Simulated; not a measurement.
# EuMnSbF (P4/nmm): the equilibrium volume

At what volume is EuMnSbF (P4/nmm) free of pressure?

Method: DFT PBE+U (U_eff = 6 eV on Eu 4f, 3.9 eV on Mn 3d), scalar-relativistic, plane waves, PAW.

### 1 The system as given

It takes space group P4/nmm (No. 129, tetragonal). Conventional cell: a = 4.326 Å, b = 4.326 Å, c = 9.467 Å, α = 90.00°, β = 90.00°, γ = 90.00°. Around Eu (site symmetry 4mm) lie 4 F at 2.53 Å. Mn (site symmetry -4m2) is surrounded by 4 Sb at 2.76 Å and 4 Mn at 3.06 Å. Sb (site symmetry 4mm) has 4 Mn at 2.76 Å in its first shell of neighbours. F (site symmetry -4m2) is surrounded by 4 Eu at 2.53 Å.

Structure file:

```xyz
8
Lattice="4.3264 0.0000 0.0000 0.0000 4.3264 0.0000 0.0000 0.0000 9.4669" Properties=species:S:1:pos:R:3 pbc="T T T"
Eu    2.1632    0.0000    1.3210
Eu    0.0000    2.1632    8.1459
Mn    0.0000    0.0000    4.7335
Mn    2.1632    2.1632    4.7335
Sb    0.0000    2.1632    3.0202
Sb    2.1632    0.0000    6.4467
F     2.1632    2.1632    0.0000
F     0.0000    0.0000    0.0000
```

The moments start at Eu 7.00; Mn 5.00 μB.

### 2 At the starting volume (PBE+U, 4×4×2 mesh)

Input file input.yaml:

```yaml
crystal:
  lattice:
    - [4.32635546, 0.0, 0.0]
    - [0.0, 4.32635546, 0.0]
    - [0.0, 0.0, 9.46691692]
  atoms:
    - { symbol: Eu, position: [0.5, 0.0, 0.13954], spin: 7.0 }
    - { symbol: Eu, position: [0.0, 0.5, 0.86046], spin: 7.0 }
    - { symbol: Mn, position: [0.0, 0.0, 0.5], spin: 5.0 }
    - { symbol: Mn, position: [0.5, 0.5, 0.5], spin: 5.0 }
    - { symbol: Sb, position: [0.0, 0.5, 0.31903] }
    - { symbol: Sb, position: [0.5, 0.0, 0.68097] }
    - { symbol: F, position: [0.5, 0.5, 0.0] }
    - { symbol: F, position: [0.0, 0.0, 0.0] }
basis:
  ecutwfc: 420
kpoints:
  mp_grid: { grid: [4, 4, 2] }
hamiltonian:
  xc: pbe
  hubbard:
    sites:
      - { species: Eu, l: f, u_eff: 6.0 }
      - { species: Mn, l: d, u_eff: 3.9 }
scf:
  occupations: { method: gaussian, width: 0.1 }
  lower_state_search: "off"
output:
  forces: true
  stress: true
  eigenvalues: true
  populations: true
  hubbard: { sites: [{ species: Eu, l: f }] }
magnetization:
  spin_polarized: true
```

Launch:

```bash
$ dft run input.yaml --threads 8 --pin off --max-ram 14336MiB --backend cpu --events-out ev --progress --plain --runs-dir out
```

Standard output:

```text
Warning: RAYON_NUM_THREADS=8 ignored (pool sized by the plan → 8); use --threads N
Eu: projections on atomic orbitals take those of the free atom [Kr 4d10] 4f7 5s2 5p6 5d0 6s2, of charge +0.00 (hamiltonian.pseudopotentials.projection_atoms); the dataset's partial waves leave at most 1.0e-3 of an orbital's norm unspanned inside its sphere
Mn: projections on atomic orbitals take those of the free atom [Ne] 3s2 3p6 3d5 4s2, of charge +0.00 (hamiltonian.pseudopotentials.projection_atoms); the dataset's partial waves leave at most 9.0e-7 of an orbital's norm unspanned inside its sphere
Sb: projections on atomic orbitals take those of the free atom [Kr] 4d10 5s2 5p3, of charge +0.00 (hamiltonian.pseudopotentials.projection_atoms); the dataset's partial waves leave at most 3.6e-6 of an orbital's norm unspanned inside its sphere
F: projections on atomic orbitals take those of the free atom [He] 2s2 2p5, of charge +0.00 (hamiltonian.pseudopotentials.projection_atoms); the dataset's partial waves leave at most 1.6e-8 of an orbital's norm unspanned inside its sphere
Engine: dft, aarch64-unknown-linux-gnu
Pseudopotentials: kind: paw
Pseudopotential: Eu, paw, valence charge 17, recommended cutoff 420 eV (normal), Eu.paw
Pseudopotential: Mn, paw, valence charge 15, recommended cutoff 420 eV (normal), Mn.paw
Pseudopotential: Sb, paw, valence charge 15, recommended cutoff 420 eV (normal), Sb.paw
Pseudopotential: F, paw, valence charge 7, recommended cutoff 420 eV (normal), F.paw
Functional definition: PBE
  parameter kappa = 0.804
  parameter beta = 0.06672455060314922
  exchange = pbe_x(kappa = kappa, mu = beta*pi^2/3)
  correlation = pbe_c(beta = beta)
Crystal: 8 atoms, lattice volume = 177.196 Å³
Basis set: ecut = 420 eV, 3463 PW (Γ), exchange–correlation on 60×60×128 points (8 copies of the dense FFT grid, shifted against one another)
Bands: 80, of which v1, the nominal top of the filled ones, is band 54 counted from 1 (53 counted from 0)
Symmetry: 16 space group operations
Space group: P4/nmm (ITA 129), of the structure as read, at distance tolerance 5.6e-5 Å
Magnetic group: BNS 129.411 (UNI 1071), of the structure as read, at distance tolerance 5.6e-5 Å
k-points: 12 of 32
Non-local potential: Eu, projectors of the file, l = 0: 3, l = 1: 2, l = 2: 2, l = 3: 3
Non-local potential: Mn, projectors of the file, l = 0: 3, l = 1: 2, l = 2: 3, l = 3: 1
Non-local potential: Sb, projectors of the file, l = 0: 2, l = 1: 2, l = 2: 2, l = 3: 2
Non-local potential: F, projectors of the file, l = 0: 2, l = 1: 2, l = 2: 1
PAW form: soft (Blöchl's): semilocal exchange-correlation on the pseudo side does not see the compensation charge
PAW one-centre angular grid: Eu, 590 points (default); XC on 64 Gauss nodes
PAW one-centre angular grid: Mn, 590 points (default); XC on 64 Gauss nodes
PAW one-centre angular grid: Sb, 590 points (default); XC on 64 Gauss nodes
PAW one-centre angular grid: F, 110 points (default); XC on 64 Gauss nodes
Initial density: superposition of atomic densities (chi_scale 0.1, normalization cell, long waves kept whole (reshape's long-wave potential 6.94 eV rms))
Starting moments: Σ|m| = 24 μB on 4 of 8 sites
Initial wavefunctions: pseudopotential atomic-orbital guess
Functional: x = pbe(κ = 0.804, μ = 0.2195149727645171), c = pbe(β = 0.06672455060314922)
SCF iter   1: F=—  HF=-40241.651871 eV  |F-HF|=—  |Δ(HF+E_count)|=         —  Δρ=5.33e-1 (↑5.30e-1 ↓5.33e-1)  dr2=6.00e3  dr2_m=9.79e1  M=2.086 μB ∫|m|=2.283 μB  β_m=0.30  ethr=3.10e-3  ⟨swp⟩=18.1  Hψ=14648  notcnv=0  defer=6
preconditioner: auto → Kerker (q_TF=auto, 2.512 Å⁻¹)  [metal: Δε(μ)=0.042 eV  Ē_g=15.947 eV  σ=0.100 eV  W_gap=0.23  n_scr=54 (ndim 8)  ℏωp=23.0 eV  f_vac=0.000  D(μ)=4.77/eV (n_scr^D=38)]
spin=Collinear: Kerker preconditioning applied to the charge; magnetization (m = ρ↑ − ρ↓) channel mixes plain (no charge-response kernel on spin).
SCF iter   2: F=—  HF=-40121.194565 eV  |F-HF|=—  |Δ(HF+E_count)|=    1.20e2  Δρ=6.53e-1 (↑4.47e-1 ↓6.53e-1)  dr2=2.09e3  dr2_m=2.77e1  M=6.927 μB ∫|m|=7.853 μB  β_m=0.30  ethr=3.10e-3  ⟨swp⟩=8.1  Hψ=9763  notcnv=0  defer=265
preconditioner: auto → Resta (q_TF=auto, 2.512 Å⁻¹)  ε∞=3.5  [insulator: Δε(μ)=0.278 eV  Ē_g=14.670 eV  σ=0.100 eV  W_gap=0.56  n_scr=54 (ndim 8)  ℏωp=23.0 eV  f_vac=0.000  D(μ)=2.00/eV (n_scr^D=4)  ε∞_Penn≈3.5]
spin=Collinear: Resta preconditioning applied to the charge; magnetization (m = ρ↑ − ρ↓) channel mixes plain (no charge-response kernel on spin).
SCF iter   3: F=—  HF=-40063.792376 eV  |F-HF|=—  |Δ(HF+E_count)|=    5.74e1  Δρ=4.52e-1 (↑4.52e-1 ↓3.39e-1)  dr2=1.57e3  dr2_m=1.43e1  M=4.105 μB ∫|m|=4.872 μB  β_m=0.30  ethr=3.10e-3  ⟨swp⟩=16.5  Hψ=15887  notcnv=0  defer=300
SCF iter   4: F=—  HF=-39934.214133 eV  |F-HF|=—  |Δ(HF+E_count)|=    1.30e2  Δρ=3.04e-1 (↑3.04e-1 ↓2.92e-1)  dr2=7.34e2  dr2_m=7.00e-1  M=8.785 μB ∫|m|=9.456 μB  β_m=0.30  ethr=3.10e-3  ⟨swp⟩=13.7  Hψ=11145  notcnv=0  defer=401
SCF iter   5: F=—  HF=-40056.507118 eV  |F-HF|=—  |Δ(HF+E_count)|=    1.22e2  Δρ=5.47e-1 (↑4.56e-1 ↓5.47e-1)  dr2=2.20e3  dr2_m=4.68e0  M=6.587 μB ∫|m|=6.714 μB  β_m=0.30  ethr=3.10e-3  ⟨swp⟩=13.1  Hψ=12443  notcnv=0  defer=222
SCF iter   6: F=—  HF=-39976.348298 eV  |F-HF|=—  |Δ(HF+E_count)|=    8.02e1  Δρ=4.84e-1 (↑4.35e-1 ↓4.84e-1)  dr2=1.97e3  dr2_m=1.51e0  M=6.788 μB ∫|m|=6.918 μB  β_m=0.30  ethr=3.10e-3  ⟨swp⟩=6.5  Hψ=5213  notcnv=0  defer=308
SCF iter   7: F=—  HF=-39905.956817 eV  |F-HF|=—  |Δ(HF+E_count)|=    7.04e1  Δρ=3.77e-1 (↑2.23e-1 ↓3.77e-1)  dr2=1.13e3  dr2_m=1.28e1  M=3.963 μB ∫|m|=4.650 μB  β_m=0.30  ethr=3.10e-3  ⟨swp⟩=10.5  Hψ=7449  notcnv=0  defer=294
SCF iter   8: F=—  HF=-39972.822552 eV  |F-HF|=—  |Δ(HF+E_count)|=    6.69e1  Δρ=4.80e-1 (↑4.76e-1 ↓4.80e-1)  dr2=2.34e3  dr2_m=7.52e0  M=2.467 μB ∫|m|=2.508 μB  β_m=0.30  ethr=3.10e-3  ⟨swp⟩=10.5  Hψ=6965  notcnv=0  defer=231
SCF iter   9: F=—  HF=-39888.981291 eV  |F-HF|=—  |Δ(HF+E_count)|=    8.38e1  Δρ=3.14e-1 (↑9.35e-2 ↓3.14e-1)  dr2=4.54e2  dr2_m=3.38e1  M=9.588 μB ∫|m|=9.975 μB  β_m=0.30  ethr=3.10e-3  ⟨swp⟩=8.3  Hψ=6381  notcnv=0  defer=308
SCF iter  10: F=—  HF=-39908.489243 eV  |F-HF|=—  |Δ(HF+E_count)|=    1.95e1  Δρ=3.73e-1 (↑3.73e-1 ↓2.80e-1)  dr2=1.19e3  dr2_m=4.08e0  M=6.668 μB ∫|m|=6.912 μB  β_m=0.30  ethr=3.10e-3  ⟨swp⟩=7.3  Hψ=5527  notcnv=0  defer=239
SCF iter  11: F=—  HF=-39891.035712 eV  |F-HF|=—  |Δ(HF+E_count)|=    1.75e1  Δρ=2.61e-1 (↑2.61e-1 ↓2.60e-1)  dr2=1.03e1  dr2_m=1.09e2  M=19.207 μB ∫|m|=19.372 μB  β_m=1.00  ethr=3.10e-3  ⟨swp⟩=6.4  Hψ=4897  notcnv=0  defer=311
SCF iter  12: F=—  HF=-39883.589106 eV  |F-HF|=—  |Δ(HF+E_count)|=    7.45e0  Δρ=6.27e-2 (↑6.27e-2 ↓4.30e-2)  dr2=1.19e0  dr2_m=4.31e0  M=22.223 μB ∫|m|=22.468 μB  β_m=1.00  ethr=3.10e-3  ⟨swp⟩=8.6  Hψ=5927  notcnv=0  defer=229
SCF iter  13: F=—  HF=-39894.435913 eV  |F-HF|=—  |Δ(HF+E_count)|=    1.08e1  Δρ=2.36e-2 (↑1.42e-2 ↓2.36e-2)  dr2=2.85e0  dr2_m=3.60e-1  M=23.250 μB ∫|m|=23.521 μB  β_m=0.30  ethr=1.10e-3  ⟨swp⟩=6.5  Hψ=5821  notcnv=0  defer=267
Mixer restart at iter 13: flushing history
spin-set hold released at iteration 13 (site moments contracting): the magnetisation degrees of freedom join the quasi-Newton model from the next iteration; the mixer history was flushed
SCF iter  14: F=—  HF=-39907.003481 eV  |F-HF|=—  |Δ(HF+E_count)|=    1.26e1  Δρ=1.65e-2 (↑1.65e-2 ↓1.24e-2)  dr2=3.12e-1  dr2_m=2.83e-1  M=23.147 μB ∫|m|=23.432 μB  β_m=0.60  ethr=1.10e-3  ⟨swp⟩=9.7  Hψ=7188  notcnv=0  defer=271
SCF iter  15: F=—  HF=-39921.633069 eV  |F-HF|=—  |Δ(HF+E_count)|=    1.46e1  Δρ=2.71e-2 (↑2.23e-2 ↓2.71e-2)  dr2=6.25e0  dr2_m=6.40e-2  M=23.727 μB ∫|m|=23.987 μB  β_m=0.49  ethr=2.89e-4  ⟨swp⟩=9.8  Hψ=7716  notcnv=0  defer=282
SCF iter  16: F=—  HF=-39920.718601 eV  |F-HF|=—  |Δ(HF+E_count)|=   9.14e-1  Δρ=1.21e-2 (↑5.68e-3 ↓1.21e-2)  dr2=2.38e-1  dr2_m=1.16e-1  M=23.652 μB ∫|m|=23.894 μB  β_m=0.74  ethr=2.89e-4  ⟨swp⟩=8.7  Hψ=5853  notcnv=0  defer=269
SCF iter  17: F=—  HF=-39920.792393 eV  |F-HF|=—  |Δ(HF+E_count)|=   7.38e-2  Δρ=3.61e-3 (↑2.29e-3 ↓3.61e-3)  dr2=1.10e-1  dr2_m=1.86e-3  M=23.518 μB ∫|m|=23.797 μB  β_m=0.72  ethr=2.20e-4  ⟨swp⟩=6.6  Hψ=4641  notcnv=0  defer=262
SCF iter  18: F=—  HF=-39920.780256 eV  |F-HF|=—  |Δ(HF+E_count)|=   1.21e-2  Δρ=1.65e-3 (↑1.65e-3 ↓9.68e-4)  dr2=1.22e-2  dr2_m=8.68e-4  M=23.567 μB ∫|m|=23.834 μB  β_m=0.65  ethr=1.02e-4  ⟨swp⟩=3.9  Hψ=2829  notcnv=0  defer=256
SCF iter  19: F=—  HF=-39920.778269 eV  |F-HF|=—  |Δ(HF+E_count)|=   1.99e-3  Δρ=4.73e-4 (↑4.73e-4 ↓3.04e-4)  dr2=7.45e-4  dr2_m=7.00e-5  M=23.588 μB ∫|m|=23.851 μB  β_m=0.61  ethr=1.13e-5  ⟨swp⟩=3.1  Hψ=2622  notcnv=0  defer=254
SCF iter  20: F=—  HF=-39920.778250 eV  |F-HF|=—  |Δ(HF+E_count)|=   1.91e-5  Δρ=1.40e-4 (↑1.07e-4 ↓1.40e-4)  dr2=5.49e-5  dr2_m=1.05e-5  M=23.594 μB ∫|m|=23.856 μB  β_m=0.81  ethr=6.90e-7  ⟨swp⟩=2.4  Hψ=3026  notcnv=0  defer=254
SCF iter  21: F=—  HF=-39920.778325 eV  |F-HF|=—  |Δ(HF+E_count)|=   7.54e-5  Δρ=7.74e-5 (↑7.61e-5 ↓7.74e-5)  dr2=2.81e-5  dr2_m=5.11e-7  M=23.597 μB ∫|m|=23.858 μB  β_m=0.73  ethr=5.09e-8  ⟨swp⟩=2.2  Hψ=2786  notcnv=0  defer=254
SCF iter  22: F=—  HF=-39920.778323 eV  |F-HF|=—  |Δ(HF+E_count)|=   1.84e-6  Δρ=2.55e-5 (↑2.55e-5 ↓2.54e-5)  dr2=2.73e-6  dr2_m=8.77e-8  M=23.598 μB ∫|m|=23.859 μB  β_m=0.67  ethr=2.60e-8  ⟨swp⟩=2.0  Hψ=2706  notcnv=0  defer=254
SCF iter  23: F=—  HF=-39920.778323 eV  |F-HF|=—  |Δ(HF+E_count)|=   6.51e-8  Δρ=6.81e-6 (↑5.69e-6 ↓6.81e-6)  dr2=2.79e-7  dr2_m=1.14e-8  M=23.598 μB ∫|m|=23.860 μB  β_m=0.82  ethr=2.53e-9  ⟨swp⟩=2.0  Hψ=2652  notcnv=0  defer=254
SCF iter  24: F=-39920.778323 eV  HF=-39920.778323 eV  |F-HF|=2.39e-9  |Δ(HF+E_count)|=   2.03e-7  Δρ=2.17e-6 (↑2.17e-6 ↓1.56e-6)  dr2=2.83e-8  dr2_m=1.67e-9  M=23.599 μB ∫|m|=23.860 μB  ethr=9.26e-11  ⟨swp⟩=18.8  Hψ=14791  notcnv=0
SCF 1 converged in 24 iterations: F = -39920.778323 eV  dr2 = 2.83e-8
SCF converged after 24 iterations
Magnetization: 23.5985 μB (65.7993 up, 42.2007 down)
Absolute magnetization: 23.8678 μB (∫|ρ↑−ρ↓|, with the PAW one-centre terms)
Spin contamination: 0.1873 ħ² per cell (⟨S²⟩ above its minimum at these occupations)
Per-site moments (μB) at R_I (Å): [(6.77185666477668, 1.0455402091174626), (6.771856664776683, 1.0455402091174628), (4.403513073232219, 1.1382674157225803), (4.403513073232219, 1.1382674157225803), (-0.02474706900367178, 1.1382674157225803), (-0.024747069003672982, 1.1382674157225803), (-0.002333112965318351, 1.0455402091174626), (-0.002333112965318453, 1.0455402091174626)]
Free energy (F): -39920.778323 eV
Harris-Foulkes:  -39920.778323 eV  (|F-HF|=2.39e-9)
Internal energy: -39920.763868 eV  (E = F + TS)
E sigma→0 (E₀):  -39920.771096 eV
Entropy (-TS):   -0.014455 eV (-1.807 meV/atom)
Fermi energy:    11.279855 eV
--- Per-component energies (eV) ---
  E_band       = -996.081410
  E_kinetic    = 2124.269996
  E_local      = -12919.431465  (includes V_loc(G=0)·N_el)
  E_nonlocal   = 2343.186841
  E_hartree    = 5400.342502
  E_xc         = -1012.820614
  E_vxc        = -1086.680214  (∫ρ·V_xc dr)
  E_hubbard    = 1.705504  (on-site DFT+U / exact-exchange correction)
  E_vhub       = -59.368340  (the Hubbard potential's part of the band-sum identity)
  E_paw        = -24952.587856  (= ΣΔE_a)
  E_vpaw       = -2198.741128  (= ΣTr[D̂ρ^β])
  E_aug_tail   = 0.004091  (compensation charges beyond the density's cutoff)
  E_ewald      = -10905.432868
  E_smearing   = -0.014455  (= −TS)
  E_closure    = 0.000000  (closes the sum)
  Σ components = -39920.778323   (vs F -39920.778323, Δ=0.00e0)
--- Forces (eV/Å), atoms counted from 1 ---
  atom   1  Eu     0.00000000     0.00000000     0.10221094
  atom   2  Eu     0.00000000     0.00000000    -0.10221094
  atom   3  Mn     0.00000000     0.00000000     0.00000000
  atom   4  Mn     0.00000000     0.00000000    -0.00000000
  atom   5  Sb     0.00000000     0.00000000    -0.83818160
  atom   6  Sb     0.00000000     0.00000000     0.83818160
  atom   7  F      0.00000000     0.00000000    -0.00000000
  atom   8  F      0.00000000     0.00000000     0.00000000
  max |Σ_I F_I| component: 0.00e0 eV/Å
--- Stress (GPa, compression-positive) ---
        3.913823       0.000000       0.000000
        0.000000       3.913823       0.000000
        0.000000       0.000000       3.788332
  P = ⅓ Tr σ = 3.8720 GPa (38.720 kbar)
--- Band table (eV; the first three rows and the last of 24) ---
  k-point 0 ↑: bands = ["-71.7479", "-71.7420", "-40.5130", "-40.5130", "-40.4756", "-40.4756", "-40.4619", "-40.4546", "-29.6745", "-29.6527", "-17.3835", "-17.3835", "-17.3835", "-17.3835", "-17.3832", "-17.3811", "-17.3670", "-17.3656", "-17.3622", "-17.3619", "-13.7708", "-13.4727", "-8.5882", "-8.5882", "-8.5374", "-8.4796", "-8.4796", "-8.3963", "0.3958", "1.2303", "4.0895", "4.3122", "4.3461", "4.3703", "4.3703", "4.6455", "4.6482", "4.6482", "4.8554", "5.1948", "5.1948", "5.4033", "5.4407", "5.4407", "5.7368", "6.0790", "7.2015", "8.7324", "8.7324", "8.8575", "8.8803", "8.9072", "8.9177", "8.9177", "8.9190", "8.9190", "8.9275", "8.9433", "8.9972", "8.9972", "9.0285", "9.3661", "9.3661", "10.1758", "11.3889", "11.3889", "12.4527", "12.5040", "12.6849", "13.4368", "14.2856", "14.7296", "14.7570", "15.0937", "15.0937", "15.2085", "15.6433", "15.9584", "16.2187", "16.2187"]
  k-point 1 ↑: bands = ["-71.7479", "-71.7420", "-40.5130", "-40.5130", "-40.4756", "-40.4756", "-40.4619", "-40.4546", "-29.6745", "-29.6528", "-17.3835", "-17.3835", "-17.3835", "-17.3835", "-17.3832", "-17.3811", "-17.3670", "-17.3656", "-17.3621", "-17.3620", "-13.7708", "-13.4727", "-8.5883", "-8.5883", "-8.5384", "-8.4795", "-8.4795", "-8.3952", "0.3851", "1.2615", "4.0502", "4.3122", "4.3675", "4.3675", "4.4298", "4.6413", "4.6575", "4.6575", "4.6587", "5.1834", "5.1834", "5.4098", "5.4431", "5.4431", "5.7368", "6.0790", "7.5960", "8.7872", "8.7872", "8.8197", "8.8572", "8.8794", "8.8794", "8.9160", "8.9191", "8.9382", "8.9382", "8.9438", "8.9870", "8.9870", "9.0364", "9.3398", "9.3398", "9.7650", "11.3940", "11.3940", "12.7099", "12.7166", "12.8649", "13.3504", "13.8972", "14.2815", "15.0841", "15.0841", "15.2144", "15.3253", "15.5327", "15.7236", "16.0634", "16.0634"]
  k-point 2 ↑: bands = ["-71.7469", "-71.7426", "-40.5078", "-40.5077", "-40.4814", "-40.4813", "-40.4608", "-40.4556", "-29.6690", "-29.6539", "-17.3840", "-17.3839", "-17.3835", "-17.3835", "-17.3812", "-17.3797", "-17.3674", "-17.3664", "-17.3611", "-17.3610", "-13.7585", "-13.5517", "-8.5770", "-8.5666", "-8.5459", "-8.4952", "-8.4897", "-8.3534", "0.7004", "1.3334", "4.3298", "4.4493", "4.4535", "4.4591", "4.5274", "4.6509", "4.7005", "4.7752", "4.8209", "5.0434", "5.0922", "5.3053", "5.3094", "5.5811", "5.6298", "5.6537", "7.3144", "7.3301", "8.7851", "8.8306", "8.8356", "8.8383", "8.8925", "8.8950", "8.9238", "8.9285", "8.9397", "8.9453", "8.9955", "9.0172", "9.0227", "9.0287", "9.7390", "9.8656", "10.1861", "11.2282", "12.7805", "13.3769", "13.5136", "14.2702", "14.2755", "14.3024", "14.6079", "14.8342", "15.3331", "15.3418", "15.4246", "15.5467", "16.3752", "16.5490"]
  k-point 11 ↓: bands = ["-67.0008", "-67.0008", "-35.8600", "-35.8600", "-35.8163", "-35.8163", "-35.8061", "-35.8061", "-26.5010", "-26.5010", "-17.3901", "-17.3901", "-17.3869", "-17.3869", "-17.3798", "-17.3798", "-17.3760", "-17.3760", "-17.3644", "-17.3644", "-13.7041", "-13.7041", "-6.2997", "-6.2997", "-6.2380", "-6.2380", "-5.9753", "-5.9753", "1.9721", "1.9721", "4.3302", "4.3302", "5.1505", "5.1505", "5.2273", "5.2273", "6.8142", "6.8142", "8.2507", "8.2507", "8.6813", "8.6813", "10.8922", "10.8922", "11.7991", "11.7991", "12.8310", "12.8310", "13.0994", "13.0994", "14.1381", "14.1381", "14.9736", "14.9736", "15.1017", "15.1017", "15.2795", "15.2795", "16.0213", "16.0213", "17.1759", "17.1759", "17.2424", "17.2424", "17.8497", "17.8497", "18.8109", "18.8109", "18.8300", "18.8300", "19.4767", "19.4767", "19.5182", "19.5182", "19.6075", "19.6075", "19.6479", "19.6479", "19.6592", "19.6592"]
Occupation matrices written to <dir>
--- Löwdin populations: 8 sites ---
  site symbol       q [e]    m [muB]
     0     Eu     16.5274     7.0995
     1     Eu     16.5274     7.0995
     2     Mn     14.0090     4.6292
     3     Mn     14.0090     4.6292
     4     Sb     15.8198     0.0266
     5     Sb     15.8198     0.0266
     6      F      7.4088    -0.0058
     7      F      7.4088    -0.0058
  spilling = 0.004350 (of n_electrons = 108.000000)
--- Occupation matrices: 2 shells (run DFT+U table (all-electron-ortho-atomic); ε = 9.59e-4) ---
  Eu0 f_4F: site group C4v (4mm)
  Eu0 f_4F up     Tr n = 6.9853  λ = 0.995 0.998 0.998 0.998 0.998 0.999 0.999  [z(x2-y2) 1.00 B1(1.00) | 6× z3 0.17 E(0.67)]
  Eu0 f_4F dn     Tr n = 0.0140  λ = 0.001 0.001 0.002 0.002 0.002 0.002 0.003  [6× z3 0.17 E(0.67) | z(x2-y2) 1.00 B1(1.00)]
  Eu1 f_4F: site group C4v (4mm)
  Eu1 f_4F up     Tr n = 6.9853  λ = 0.995 0.998 0.998 0.998 0.998 0.999 0.999  [z(x2-y2) 1.00 B1(1.00) | 6× z3 0.17 E(0.67)]
  Eu1 f_4F dn     Tr n = 0.0140  λ = 0.001 0.001 0.002 0.002 0.002 0.002 0.003  [6× z3 0.17 E(0.67) | z(x2-y2) 1.00 B1(1.00)]
  Tr n, λ and their labels are of the run-group-symmetrised matrices; stabiliser: 16 of 32 elements of G0×{1,Θ} (closed), max defect 2.8e-15 at τ = 2.0e-4
```

It took 16 s on 8 threads of Arm Neoverse V1, shared host; peak memory 1.2 GiB.

Read off: volume 22.149 Å³/atom, pressure 3.87 GPa, no gap, spin moments in the atoms' spheres Eu 6.77; Mn 4.40 μB.

[end of part 1 of 3]
